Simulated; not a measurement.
# Tl2PdSe2: bonding charge in real space, part 3 of 3

For Tl2PdSe2 at its listed geometry, this session asks how the density differs from that of free atoms, which states sit where, where a hole goes and how expansion changes the bonding charge.

DFT PBEsol, scalar-relativistic, plane waves, PAW. Earlier steps stand in the parts before.

## (6) The cell at 112 % of its volume

Fractional coordinates and the k mesh are kept.

Contents of input.yaml:

```yaml
crystal:
  lattice:
    - [6.3934291337, 0.0, 0.0]
    - [0.0, 11.916139036, 0.0]
    - [0.0, 0.0, 3.8496954268]
  atoms:
    - { symbol: Tl, position: [0.6114608, 0.15301535, 0.0] }
    - { symbol: Tl, position: [0.3885392, 0.84698465, 0.0] }
    - { symbol: Tl, position: [0.1114608, 0.34698465, 0.0] }
    - { symbol: Tl, position: [0.8885392, 0.65301535, 0.0] }
    - { symbol: Pd, position: [0.0, 0.0, 0.0] }
    - { symbol: Pd, position: [0.5, 0.5, 0.0] }
    - { symbol: Se, position: [0.67775661, 0.38962246, 0.5] }
    - { symbol: Se, position: [0.32224339, 0.61037754, 0.5] }
    - { symbol: Se, position: [0.17775661, 0.11037754, 0.5] }
    - { symbol: Se, position: [0.82224339, 0.88962246, 0.5] }
basis:
  ecutwfc: 420
  fft_grid_basis: typed
kpoints:
  mp_grid: { grid: [4, 4, 8] }
hamiltonian:
  xc: pbesol
scf:
  occupations: { method: gaussian, width: 0.05 }
output:
  forces: true
  stress: true
  eigenvalues: true
  bader: true
  write_density: true
  volumetric_format: npy
  elf: true
```

Command:

```console
dft run input.yaml --threads 2 --pin off --max-ram 4096MiB --backend cpu --events-out ev --progress --plain --runs-dir out
```

The log of the run:

```text
Warning: RAYON_NUM_THREADS=2 ignored (pool sized by the plan → 2); use --threads N
Engine: dft, aarch64-unknown-linux-gnu
Pseudopotentials: kind: paw
Pseudopotential: Tl, paw, valence charge 13, recommended cutoff 420 eV (normal), Tl.paw
Pseudopotential: Pd, paw, valence charge 18, recommended cutoff 420 eV (normal), Pd.paw
Pseudopotential: Se, paw, valence charge 16, recommended cutoff 420 eV (normal), Se.paw
Functional definition: PBEsol
  exchange = pbesol_x
  correlation = pbesol_c
Crystal: 10 atoms, lattice volume = 293.289 Å³
Basis set: ecut = 420 eV, 5755 PW (Γ), exchange–correlation on 90×160×54 points (8 copies of the dense FFT grid, shifted against one another)
Bands: 92, of which v1, the nominal top of the filled ones, is band 76 counted from 1 (75 counted from 0)
Symmetry: 8 space group operations
Space group: Pbam (ITA 55), of the structure as read, at distance tolerance 6.6e-5 Å
k-points: 45 of 128
Non-local potential: Tl, projectors of the file, l = 0: 2, l = 1: 2, l = 2: 2, l = 3: 1
Non-local potential: Pd, projectors of the file, l = 0: 2, l = 1: 2, l = 2: 2, l = 3: 1
Non-local potential: Se, projectors of the file, l = 0: 2, l = 1: 2, l = 2: 3, l = 3: 1
PAW form: soft (Blöchl's): semilocal exchange-correlation on the pseudo side does not see the compensation charge
PAW frozen core: Tl, regenerated for the run's functional, and the local potential with it (the file was generated under x = pbe(κ = 0.804, μ = 0.2195149727645171), c = pbe(β = 0.06672455060314922))
PAW frozen core: Pd, regenerated for the run's functional, and the local potential with it (the file was generated under x = pbe(κ = 0.804, μ = 0.2195149727645171), c = pbe(β = 0.06672455060314922))
PAW frozen core: Se, regenerated for the run's functional, and the local potential with it (the file was generated under x = pbe(κ = 0.804, μ = 0.2195149727645171), c = pbe(β = 0.06672455060314922))
PAW one-centre angular grid: Tl, 590 points (default); XC on 64 Gauss nodes
PAW one-centre angular grid: Pd, 590 points (default); XC on 64 Gauss nodes
PAW one-centre angular grid: Se, 590 points (default); XC on 64 Gauss nodes
Initial density: superposition of atomic densities (neutral atoms: chi_scale 0, normalization atom), corrected by the library's trained network
Initial wavefunctions: pseudopotential atomic-orbital guess
Functional: x = pbesol(κ = 0.804, μ = 0.12345679012345678), c = pbesol(β = 0.046)
SCF iter   1: F=—  HF=-80695.317996 eV  |F-HF|=—  |Δ(HF+E_count)|=         —  Δρ=5.03e-3  dr2=1.05e-1  ethr=1.77e-3  ⟨swp⟩=5.9  Hψ=14517  notcnv=0  defer=30
preconditioner: auto → LDOS  [metal: Δε(μ)=0.048 eV  Ē_g=10.470 eV  σ=0.050 eV  W_gap=0.42  n_scr=70 (ndim 8)  ℏωp=21.2 eV  f_vac=0.025  D(μ)=0.86/eV (n_scr^D=2)  β→1.0]
SCF iter   2: F=—  HF=-80695.358125 eV  |F-HF|=—  |Δ(HF+E_count)|=   4.01e-2  Δρ=8.00e-3  dr2=3.14e-1  ethr=6.89e-5  ⟨swp⟩=2.3  Hψ=8544  notcnv=0  defer=398
SCF iter   3: F=—  HF=-80695.300636 eV  |F-HF|=—  |Δ(HF+E_count)|=   5.75e-2  Δρ=1.31e-3  dr2=8.07e-3  ethr=6.89e-5  ⟨swp⟩=2.0  Hψ=7421  notcnv=0  defer=398
SCF iter   4: F=—  HF=-80695.299211 eV  |F-HF|=—  |Δ(HF+E_count)|=   1.42e-3  Δρ=1.75e-4  dr2=1.88e-4  ethr=5.31e-6  ⟨swp⟩=3.0  Hψ=7995  notcnv=0  defer=393
SCF iter   5: F=—  HF=-80695.299162 eV  |F-HF|=—  |Δ(HF+E_count)|=   4.91e-5  Δρ=5.82e-5  dr2=2.09e-5  ethr=1.24e-7  ⟨swp⟩=2.0  Hψ=6800  notcnv=0  defer=393
SCF iter   6: F=—  HF=-80695.298980 eV  |F-HF|=—  |Δ(HF+E_count)|=   1.82e-4  Δρ=1.35e-5  dr2=7.68e-7  ethr=1.38e-8  ⟨swp⟩=2.0  Hψ=5720  notcnv=0  defer=393
SCF iter   7: F=-80695.298980 eV  HF=-80695.298980 eV  |F-HF|=4.10e-9  |Δ(HF+E_count)|=   6.56e-8  Δρ=4.28e-6  dr2=4.34e-8  ethr=6.58e-11  ⟨swp⟩=9.1  Hψ=18168  notcnv=0
SCF 1 converged in 7 iterations: F = -80695.298980 eV  dr2 = 4.34e-8
SCF converged after 7 iterations
Free energy (F): -80695.298980 eV
Harris-Foulkes:  -80695.298980 eV  (|F-HF|=4.10e-9)
Internal energy: -80695.297686 eV  (E = F + TS)
E sigma→0 (E₀):  -80695.298333 eV
Entropy (-TS):   -0.001294 eV (-0.129 meV/atom)
Fermi energy:    7.826356 eV
--- Per-component energies (eV) ---
  E_band       = -2328.664808
  E_kinetic    = 2814.598423
  E_local      = -21174.605081  (includes V_loc(G=0)·N_el)
  E_nonlocal   = -649.903929
  E_hartree    = 9466.066911
  E_xc         = -1655.273117
  E_vxc        = -1371.270041  (∫ρ·V_xc dr)
  E_paw        = -54908.703342  (= ΣΔE_a)
  E_vpaw       = -879.623000  (= ΣTr[D̂ρ^β])
  E_aug_tail   = -0.001876  (compensation charges beyond the density's cutoff)
  E_ewald      = -14592.267585
  E_core_change = 4.791910  (= ΣΔE_core)
  E_smearing   = -0.001294  (= −TS)
  E_closure    = -0.000000  (closes the sum)
  Σ components = -80695.298980   (vs F -80695.298980, Δ=0.00e0)
--- Forces (eV/Å), atoms counted from 1 ---
  atom   1  Tl     0.04319812    -0.02445506     0.00000000
  atom   2  Tl    -0.04319812     0.02445506     0.00000000
  atom   3  Tl     0.04319812     0.02445506     0.00000000
  atom   4  Tl    -0.04319812    -0.02445506     0.00000000
  atom   5  Pd     0.00000000     0.00000000     0.00000000
  atom   6  Pd     0.00000000     0.00000000     0.00000000
  atom   7  Se    -0.48900531     0.57209728     0.00000000
  atom   8  Se     0.48900531    -0.57209728     0.00000000
  atom   9  Se    -0.48900531    -0.57209728     0.00000000
  atom  10  Se     0.48900531     0.57209728     0.00000000
  max |Σ_I F_I| component: 1.11e-16 eV/Å
--- Stress (GPa, compression-positive) ---
       -5.562346       0.000000       0.000000
        0.000000      -5.882141       0.000000
        0.000000       0.000000      -7.428685
  P = ⅓ Tr σ = -6.2911 GPa (-62.911 kbar)
--- Band table (eV; the first three rows and the last of 45) ---
  k-point 0: bands = ["-76.3378", "-76.3378", "-42.2501", "-42.2501", "-42.2083", "-42.2083", "-41.8049", "-41.8049", "-39.6527", "-39.6527", "-39.6506", "-39.6506", "-39.6502", "-39.6502", "-39.6493", "-39.6493", "-39.5848", "-39.5847", "-39.5846", "-39.5846", "-39.5820", "-39.5820", "-39.5820", "-39.5820", "-39.5626", "-39.5626", "-39.5617", "-39.5617", "-5.0741", "-4.9643", "-4.5043", "-4.4581", "-3.4624", "-3.4407", "-3.4293", "-3.4008", "-3.3822", "-3.3618", "-3.3202", "-3.2975", "-3.2888", "-3.2879", "-3.2849", "-3.2637", "-3.2634", "-3.2602", "-3.2540", "-3.2523", "-3.2484", "-3.2474", "-3.2391", "-3.1678", "1.2888", "1.5393", "1.6048", "2.5304", "3.2037", "3.6200", "3.7186", "3.7315", "4.3458", "4.8956", "4.9124", "5.6685", "5.6905", "5.6993", "5.7422", "5.7824", "5.8741", "5.9775", "6.2150", "6.4953", "6.7111", "6.7561", "7.3078", "7.9408", "9.0403", "9.3018", "9.6538", "9.9557", "10.8224", "10.9299", "11.0912", "12.5948", "12.8593", "12.9816", "13.1647", "13.3860", "13.4749", "13.4834", "13.7774", "13.9486"]
  k-point 1: bands = ["-76.3377", "-76.3377", "-42.2506", "-42.2506", "-42.2083", "-42.2083", "-41.8048", "-41.8048", "-39.6525", "-39.6525", "-39.6510", "-39.6510", "-39.6502", "-39.6502", "-39.6492", "-39.6492", "-39.5848", "-39.5848", "-39.5846", "-39.5846", "-39.5820", "-39.5820", "-39.5820", "-39.5820", "-39.5625", "-39.5624", "-39.5618", "-39.5618", "-4.9976", "-4.8990", "-4.4841", "-4.4379", "-3.4355", "-3.4132", "-3.4076", "-3.3753", "-3.3720", "-3.3589", "-3.3189", "-3.3144", "-3.3027", "-3.3018", "-3.2841", "-3.2788", "-3.2676", "-3.2596", "-3.2592", "-3.2590", "-3.2502", "-3.2491", "-3.2360", "-3.1731", "1.3654", "1.5857", "1.7226", "2.6531", "3.3694", "3.6985", "3.7227", "3.8041", "4.4599", "4.8996", "4.9559", "5.1355", "5.2336", "5.3375", "5.8099", "5.8920", "5.9874", "6.1954", "6.4209", "6.5642", "6.7088", "6.9121", "6.9765", "7.7841", "8.5224", "8.5837", "10.0940", "10.5544", "10.7681", "10.7693", "10.8502", "11.7051", "12.4430", "12.5056", "12.8955", "12.9094", "13.1236", "13.1305", "13.1727", "13.8618"]
  k-point 2: bands = ["-76.3377", "-76.3377", "-42.2517", "-42.2517", "-42.2084", "-42.2084", "-41.8048", "-41.8048", "-39.6519", "-39.6519", "-39.6518", "-39.6518", "-39.6500", "-39.6500", "-39.6491", "-39.6491", "-39.5848", "-39.5848", "-39.5846", "-39.5846", "-39.5820", "-39.5820", "-39.5820", "-39.5820", "-39.5622", "-39.5621", "-39.5620", "-39.5619", "-4.7997", "-4.7340", "-4.4364", "-4.3879", "-3.3948", "-3.3727", "-3.3611", "-3.3503", "-3.3360", "-3.3340", "-3.3276", "-3.3242", "-3.3150", "-3.3032", "-3.3006", "-3.2940", "-3.2872", "-3.2817", "-3.2791", "-3.2473", "-3.2470", "-3.2430", "-3.2316", "-3.1960", "1.5031", "1.7425", "2.0469", "3.0029", "3.7301", "3.8439", "3.9016", "4.0685", "4.2980", "4.4800", "4.7892", "4.8085", "4.9926", "5.1162", "5.9359", "5.9914", "6.0098", "6.1638", "6.4409", "6.4565", "6.6902", "6.7935", "7.1281", "7.2763", "7.8441", "8.4863", "9.7801", "10.0201", "10.0992", "10.3733", "10.7198", "10.9214", "11.1948", "11.2271", "11.2998", "12.0921", "12.3125", "13.0426", "13.4625", "14.9303"]
  k-point 44: bands = ["-76.3376", "-76.3376", "-42.2532", "-42.2532", "-42.2084", "-42.2084", "-41.8046", "-41.8046", "-39.6529", "-39.6529", "-39.6510", "-39.6510", "-39.6498", "-39.6498", "-39.6491", "-39.6491", "-39.5848", "-39.5848", "-39.5846", "-39.5846", "-39.5821", "-39.5821", "-39.5820", "-39.5820", "-39.5622", "-39.5622", "-39.5617", "-39.5617", "-4.4946", "-4.4946", "-4.3794", "-4.3794", "-3.3602", "-3.3602", "-3.3502", "-3.3502", "-3.3310", "-3.3310", "-3.3188", "-3.3188", "-3.2849", "-3.2849", "-3.2718", "-3.2718", "-3.2700", "-3.2700", "-3.2373", "-3.2373", "-3.2202", "-3.2202", "-3.2056", "-3.2056", "2.3079", "2.3079", "2.4652", "2.4652", "3.6422", "3.6422", "4.0948", "4.0948", "4.5529", "4.5529", "4.6545", "4.6545", "4.9442", "4.9442", "5.5319", "5.5319", "5.6849", "5.6849", "6.1242", "6.1242", "6.5460", "6.5460", "6.7398", "6.7398", "8.5951", "8.5951", "9.7221", "9.7221", "9.7777", "9.7777", "10.4872", "10.4872", "11.4329", "11.4329", "11.4994", "11.4994", "12.3762", "12.3762", "14.3688", "14.3688"]
--- Bader charges: 10 sites ---
  site symbol  charge [e]  shift [e]
     0     Tl      0.5040     0.0000
     1     Tl      0.5040     0.0000
     2     Tl      0.5040     0.0000
     3     Tl      0.5040     0.0000
     4     Pd      0.0324     0.0040
     5     Pd      0.0324     0.0040
     6     Se     -0.5202     0.0020
     7     Se     -0.5202     0.0020
     8     Se     -0.5202     0.0020
     9     Se     -0.5202     0.0020
  estimated error of the sums over rays = 3.8e-4 e
```

It took 2.3 min on 2 threads of Arm Neoverse N1, shared host; peak memory 1.2 GiB.

Deformation density at this volume.

Deformation density in a lattice plane of the grid's cell (edges 6.39 and 11.92 Å, at 0.000 of the third edge), which holds Tl and Pd.

Ten even steps from '0' (-81.20 × 10⁻³ e/Å³) to '9' (112.18 × 10⁻³ e/Å³):
```
805533334442
455434334444
444333333444
433334433334
333333333333
433334433334
333444444333
334444455434
334442805533
334447974443
333550824443
343455444443
333344444433
443333443333
333333333333
443333443333
444433333344
444443343455
824443333550
974443334447
```
Columns run along the first of these edges and rows up along the second, over one cell in 12 and 20 even steps from the bottom left corner. Atoms in the plane (fractional): Tl at (0.61, 0.15), Tl at (0.39, 0.85), Tl at (0.11, 0.35), Tl at (0.89, 0.65), Pd at (0.00, 0.00), Pd at (0.50, 0.50).

Describe the bonding charge.

- Pd–Se (2.59 Å): Δρ is +0.08 e/Å³ at the midpoint, where it peaks: a build-up of bond charge, the mark of a shared pair.
- Pd–Tl (3.08 Å): Δρ is +0.03 e/Å³ at the midpoint.
- Se–Tl (3.41 Å): Δρ is +0.008 e/Å³ at the midpoint: little charge gathers at the midpoint.
- The rearranged charge, half the integral of |Δρ|, is about 0.20 e an atom.
- Bader charges: Tl +0.50, Pd +0.03 and Se −0.52 e.

## (7) Summary of results

The summary covers parts 1 to 3.

| quantity | value |
| --- | --- |
| gap on the mesh | none (metal) |
| pressure | -2.3 GPa |
| Bader charges | Tl +0.48, Pd +0.01, Se -0.48 e |
| the states at the Fermi level | Se 4p (40 %), Tl 6p (25 %) and Pd 4d (20 %) |
| at 112 % volume | -6.3 GPa, gap none (metal), Bader Tl +0.50, Pd +0.03, Se -0.52 e |

In space (atomic cells sized by Bader volumes, not orbital character) the change of density that the hole brings, screening included, divides as Se about 45 %, Tl about 40 % and Pd about 15 %; this need not match the band edge's orbital character. Pd–Se goes from 2.50 to 2.59 Å with the volume, and the deformation density at its midpoint stays at +0.08 e/Å³. Spin-orbit coupling is left out for Tl.
